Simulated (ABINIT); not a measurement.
# TiFe (Pm-3m) in ABINIT: notebook

Aim: see how the results for TiFe move with the level of theory and the settings. Levels: PBEsol+U, PBEsol. Tasks: Hubbard U by linear response, optical spectrum.

Everything below comes from runs of ABINIT 10.8.3 (patched build). Logs are shortened: lines on timing, memory, paths and dates and some standing lists are left out, and cuts for length are marked. The log counts tension as positive stress, the text compression.

## Step 1: The crystal as given

It takes space group Pm-3m (No. 221, cubic). Conventional cell: a = 2.976 Å, b = 2.976 Å, c = 2.976 Å, α = 90.00°, β = 90.00°, γ = 90.00°. Fe (site symmetry m-3m) is surrounded by 8 Ti at 2.58 Å. Ti (site symmetry m-3m) is surrounded by 8 Fe at 2.58 Å.

## Step 2: Hubbard U by linear response, PBEsol+U, collinear spin, ferromagnetic start (cell relaxed at zero pressure by an earlier run)

File run.abi:

```
# Datasets
ndtset 4

# Pseudopotentials
pp_dirpath "./"
pseudos "Fe.GGA_PBE-JTH.xml, Ti.GGA_PBE-JTH.xml"

# Structure
acell 2.91833881 2.91833881 2.91833881 Angstrom
rprim
     1.0000000000     0.0000000000     0.0000000000
     0.0000000000     1.0000000000     0.0000000000
     0.0000000000     0.0000000000     1.0000000000
ntypat 2
znucl 26 22
natom 2
typat 1 2
chkprim 0
chksymtnons 0
tolsym 1.0e-6
xred
            0.0            0.0            0.0
            1/2            1/2            1/2

# Plane-wave basis
ecut 26.0
pawecutdg 48.0
pawxcdev 0
ecutsm 0.5

# k points
kptopt 2
ngkpt 4 4 4
nshiftk 1
shiftk 0.0 0.0 0.0

# Exchange and correlation
ixc -116133

# Bands and occupations
nband 19
occopt 4
tsmear 0.1 eV

# Spin
nsppol 2
spinat
     0.0000000000     0.0000000000     3.0000000000
     0.0000000000     0.0000000000     1.0000000000
nsym 1

# DFT+U
usepawu 1
lpawu 2 -1
upawu 4.0 0.0 eV
jpawu 0.0 0.0 eV
dmatpuopt 1

# SCF cycle
nstep 120
tolvrs 1.0e-9

# Output
prteig 0
prtebands 0
prtden 0
prtwf 0

# Linear response
irdwfk 1
macro_uj 1
pawujat 1
pawujv1 -0.15 eV
pawujv2 -0.05 eV
pawujv3 0.05 eV
pawujv4 0.15 eV
```

File gs.abi:

```
# Pseudopotentials
pp_dirpath "./"
pseudos "Fe.GGA_PBE-JTH.xml, Ti.GGA_PBE-JTH.xml"

# Structure
acell 2.91833881 2.91833881 2.91833881 Angstrom
rprim
     1.0000000000     0.0000000000     0.0000000000
     0.0000000000     1.0000000000     0.0000000000
     0.0000000000     0.0000000000     1.0000000000
ntypat 2
znucl 26 22
natom 2
typat 1 2
chkprim 0
chksymtnons 0
tolsym 1.0e-6
xred
            0.0            0.0            0.0
            1/2            1/2            1/2

# Plane-wave basis
ecut 26.0
pawecutdg 48.0
pawxcdev 0
ecutsm 0.5

# k points
kptopt 2
ngkpt 4 4 4
nshiftk 1
shiftk 0.0 0.0 0.0

# Exchange and correlation
ixc -116133

# Bands and occupations
nband 19
occopt 4
tsmear 0.1 eV

# Spin
nsppol 2
spinat
     0.0000000000     0.0000000000     3.0000000000
     0.0000000000     0.0000000000     1.0000000000
nsym 1

# DFT+U
usepawu 1
lpawu 2 -1
upawu 4.0 0.0 eV
jpawu 0.0 0.0 eV
dmatpuopt 1

# SCF cycle
nstep 120
tolvrs 1.0e-9

# Output
prteig 0
prtebands 0
prtden 0
```

Potentials or basis: JTH PAW PBE v2.0.

The run is started by

```
abinit gs.abi > log 2>&1
ln -s gso_WFK runi_DS1_WFK
ln -s gso_WFK runi_DS2_WFK
ln -s gso_WFK runi_DS3_WFK
ln -s gso_WFK runi_DS4_WFK
abinit run.abi > log 2>&1
lruj runo_DS1_LRUJ.nc runo_DS2_LRUJ.nc runo_DS3_LRUJ.nc runo_DS4_LRUJ.nc > lruj.log 2>&1
```

run.abo:

```text
.Version 10.8.3 of ABINIT
 DATASET    1 : space group P1 (#  1); Bravais aP (primitive triclinic)
================================================================================
 Values of the parameters that define the memory need for DATASET  1.
     intxc =       0    ionmov =       0      iscf =      17    lmnmax =      18
     lnmax =       6     mgfft =      27  mpssoang =       3    mqgrid =    3001
     natom =       2  nloc_mem =       2    nspden =       2   nspinor =       1
    nsppol =       2      nsym =       1    n1xccc =       1    ntypat =       2
    occopt =       4   xclevel =       2
       mpw =        1074          nfft =       19683          nkpt =          36
 PAW method is used; the additional fine FFT grid is defined by:
   mgfftf=        36    nfftf =     46656
================================================================================
================================================================================
[... 29 lines left out ...]
 DATASET    4 : space group P1 (#  1); Bravais aP (primitive triclinic)
================================================================================
 Values of the parameters that define the memory need for DATASET  4.
     intxc =       0    ionmov =       0      iscf =      17    lmnmax =      18
     lnmax =       6     mgfft =      27  mpssoang =       3    mqgrid =    3001
     natom =       2  nloc_mem =       2    nspden =       2   nspinor =       1
    nsppol =       2      nsym =       1    n1xccc =       1    ntypat =       2
    occopt =       4   xclevel =       2
       mpw =        1074          nfft =       19683          nkpt =          36
 PAW method is used; the additional fine FFT grid is defined by:
   mgfftf=        36    nfftf =     46656
================================================================================
================================================================================

--------------------------------------------------------------------------------
------------- Echo of variables that govern the present computation ------------
--------------------------------------------------------------------------------
 -outvars: echo values of preprocessed input variables --------
            acell      5.5148610935E+00  5.5148610935E+00  5.5148610935E+00 Bohr
              amu      5.58470000E+01  4.78800000E+01
         atvshift1      -0.00551   -0.00551   -0.00551   -0.00551   -0.00551
                        -0.00551   -0.00551   -0.00551   -0.00551   -0.00551
                         0.00000    0.00000    0.00000    0.00000    0.00000
                         0.00000    0.00000    0.00000    0.00000    0.00000
         atvshift2      -0.00184   -0.00184   -0.00184   -0.00184   -0.00184
                        -0.00184   -0.00184   -0.00184   -0.00184   -0.00184
                         0.00000    0.00000    0.00000    0.00000    0.00000
                         0.00000    0.00000    0.00000    0.00000    0.00000
         atvshift3       0.00184    0.00184    0.00184    0.00184    0.00184
                         0.00184    0.00184    0.00184    0.00184    0.00184
                         0.00000    0.00000    0.00000    0.00000    0.00000
                         0.00000    0.00000    0.00000    0.00000    0.00000
         atvshift4       0.00551    0.00551    0.00551    0.00551    0.00551
                         0.00551    0.00551    0.00551    0.00551    0.00551
                         0.00000    0.00000    0.00000    0.00000    0.00000
                         0.00000    0.00000    0.00000    0.00000    0.00000
          chkprim           0
      chksymtnons           0
           diemix      4.50000000E-01
        dmatpuopt           1
             ecut      2.60000000E+01 Hartree
           ecutsm      5.00000000E-01 Hartree
           irdwfk           1
              ixc     -116133
           jdtset        1    2    3    4
           kptopt           2
         kptrlatt        4    0    0      0    4    0      0    0    4
          kptrlen      2.20594444E+01
            lpawu           2      -1
         macro_uj        1
            natom           2
            nband          19
        natvshift        5
           ndtset           4
            ngfft          27      27      27
          ngfftdg          36      36      36
             nkpt          36
           nspden           2
           nsppol           2
            nstep         120
             nsym           1
           ntypat           2
           occopt           4
        pawecutdg      4.80000000E+01 Hartree
           pawujv1    -5.5123983263E-03 Hartree
           pawujv2    -1.8374661088E-03 Hartree
           pawujv3     1.8374661088E-03 Hartree
           pawujv4     5.5123983263E-03 Hartree
         pawxcdev           0
           prtden           0
        prtebands           0
           prteig           0
            prtwf           0
          spgroup           1
           spinat      0.0000000000E+00  0.0000000000E+00  3.0000000000E+00
                       0.0000000000E+00  0.0000000000E+00  1.0000000000E+00
           tolsym      1.00000000E-06
           tolvrs      1.00000000E-09
           tsmear      3.67493222E-03 Hartree
            typat      1  2
            upawu      1.46997289E-01  0.00000000E+00 Hartree
          usepawu           1
           useylm           1
           xangst      0.0000000000E+00  0.0000000000E+00  0.0000000000E+00
                       1.4591694050E+00  1.4591694050E+00  1.4591694050E+00
            xcart      0.0000000000E+00  0.0000000000E+00  0.0000000000E+00
                       2.7574305468E+00  2.7574305468E+00  2.7574305468E+00
             xred      0.0000000000E+00  0.0000000000E+00  0.0000000000E+00
                       5.0000000000E-01  5.0000000000E-01  5.0000000000E-01
            znucl       26.00000   22.00000

================================================================================

 chkinp: Checking input parameters for consistency, jdtset=   1.

 chkinp: Checking input parameters for consistency, jdtset=   2.

 chkinp: Checking input parameters for consistency, jdtset=   3.

 chkinp: Checking input parameters for consistency, jdtset=   4.
[... 21 lines left out ...]
 getcut: wavevector=  0.0000  0.0000  0.0000  ngfft=  27  27  27
         ecut(hartree)=     26.000   => boxcut(ratio)=   2.05394

 Fine grid specifications (used for densities):

 getcut: wavevector=  0.0000  0.0000  0.0000  ngfft=  36  36  36
         ecut(hartree)=     48.000   => boxcut(ratio)=   2.09306

--- Pseudopotential description ------------------------------------------------
- pspini: atom type   1  psp file is ./Fe.GGA_PBE-JTH.xml
 Pseudopotential format is: paw10
 basis_size (lnmax)=  6 (lmn_size= 18), orbitals=   0   0   1   1   2   2
 Spheres core radius: rc_sph= 2.11531574
 Shapefunction is SIN type: shapef(r)=[sin(pi*r/rshp)/(pi*r/rshp)]**2
 Radius for shape functions =  1.80687083
 Compensation charge density is not taken into account in XC energy/potential

- pspini: atom type   2  psp file is ./Ti.GGA_PBE-JTH.xml
 Pseudopotential format is: paw10
 basis_size (lnmax)=  6 (lmn_size= 18), orbitals=   0   0   1   1   2   2
 Spheres core radius: rc_sph= 2.30802695
 Shapefunction is BESSEL type: shapef(r,l)=aa(1,l)*jl(q(1,l)*r)+aa(2,l)*jl(q(2,l)*r)
 Radius for shape functions =  2.01037111
 Compensation charge density is not taken into account in XC energy/potential

   1.58411522E+03                                ecore*ucvol(ha*bohr**3)
--------------------------------------------------------------------------------

-inwffil : will read wavefunctions from disk file runi_DS1_WFK

 ******************************************
 DFT+U Method used: FLL
 ******************************************

================================================================================

--- !BeginCycle
iteration_state: {dtset: 1, }
solver: {iscf: 17, nstep: 120, nline: 4, wfoptalg: 10, }
tolerances: {tolvrs: 1.00E-09, }
...
[... 1017 lines left out ...]
 Cartesian components of stress tensor (hartree/bohr^3)
  sigma(1 1)= -5.03559381E-05  sigma(3 2)= -2.38197208E-10
  sigma(2 2)= -3.10311319E-05  sigma(3 1)= -6.58111978E-11
  sigma(3 3)= -1.18001928E-04  sigma(2 1)=  2.52905530E-10

-Cartesian components of stress tensor (GPa)         [Pressure=  1.9554E+00 GPa]
- sigma(1 1)= -1.48152285E+00  sigma(3 2)= -7.00800381E-06
- sigma(2 2)= -9.12967420E-01  sigma(3 1)= -1.93623229E-06
- sigma(3 3)= -3.47173660E+00  sigma(2 1)=  7.44073757E-06

== END DATASET(S) ==============================================================
================================================================================

 -outvars: echo values of variables after computation  --------
            acell      5.5148610935E+00  5.5148610935E+00  5.5148610935E+00 Bohr
           etotal1    -1.8284420938E+02
           etotal2    -1.8282541440E+02
           etotal3    -1.8280665285E+02
           etotal4    -1.8278792470E+02
            fcart1     1.2151673277E-07 -6.7098955380E-09  9.6078011853E-11
                      -1.2151673277E-07  6.7098955380E-09 -9.6078011853E-11
            fcart2     1.2047747183E-07 -2.8653906840E-09 -1.1548875844E-08
                      -1.2047747183E-07  2.8653906840E-09  1.1548875844E-08
            fcart3     1.2459882820E-07 -1.0274420057E-08 -1.6222221270E-08
                      -1.2459882820E-07  1.0274420057E-08  1.6222221270E-08
            fcart4     1.2522758230E-07 -5.1949465087E-09 -5.9940234776E-09
                      -1.2522758230E-07  5.1949465087E-09  5.9940234776E-09
           strten1    -2.5427326393E-05 -5.7761268809E-06 -9.2142584605E-05
                       1.3602678406E-09 -1.1584924473E-09  4.0454145720E-10
           strten2    -3.3755235122E-05 -1.4214993840E-05 -1.0078111818E-04
                       2.5080576730E-10 -1.0524478822E-10  1.6049879356E-11
           strten3    -4.1998750034E-05 -2.2557959745E-05 -1.0932427547E-04
                       1.5833170835E-10 -1.5528555408E-10 -2.1652759059E-12
           strten4    -5.0355938077E-05 -3.1031131866E-05 -1.1800192849E-04
                      -2.3819720804E-10 -6.5811197786E-11  2.5290552951E-10
           xangst      0.0000000000E+00  0.0000000000E+00  0.0000000000E+00
                       1.4591694050E+00  1.4591694050E+00  1.4591694050E+00
             xred      0.0000000000E+00  0.0000000000E+00  0.0000000000E+00
                       5.0000000000E-01  5.0000000000E-01  5.0000000000E-01
 Calculation completed.
```

Wall time 6.8 min (1 thread of AMD EPYC 7R43 (Zen 3), shared host); peak memory 0.14 GiB.

What came out:

| Property | Result |
| --- | --- |
| Free energy | -4974.6776 eV |
| Pressure | 1.6 GPa |
| Band gap on the k mesh | none (metal or under the smearing width) |
| Net moment | 0.09 μB per cell |
| Site moments | Fe +0.29; Ti -0.14 μB |
| Hubbard U from linear response | 8.98 eV |

Stress tensor (GPa, compression positive):
```
1.12 0.00 0.00
0.00 0.54 0.00
0.00 0.00 3.09
```

Eigenvalues of the final occupation matrices:
```
  site  spin  trace               eigenvalues
atom 1     1   2.69  0.32 0.42 0.65 0.65 0.65
atom 1     2   2.42  0.26 0.28 0.62 0.63 0.63
```

Caveat: the k mesh is coarse (spacing up to 0.54 Å⁻¹), so the values aren't converged; the shifted atom has its images in every cell, so this scalar value isn't converged in cell size and belongs to these projectors alone; the PAW data sets were made with another functional, which shifts forces and pressure a little; the U is typed as a test and isn't derived for this compound. The state reached can hang on the start; a lower one may exist.

(Part 1 of 2 ends here.)
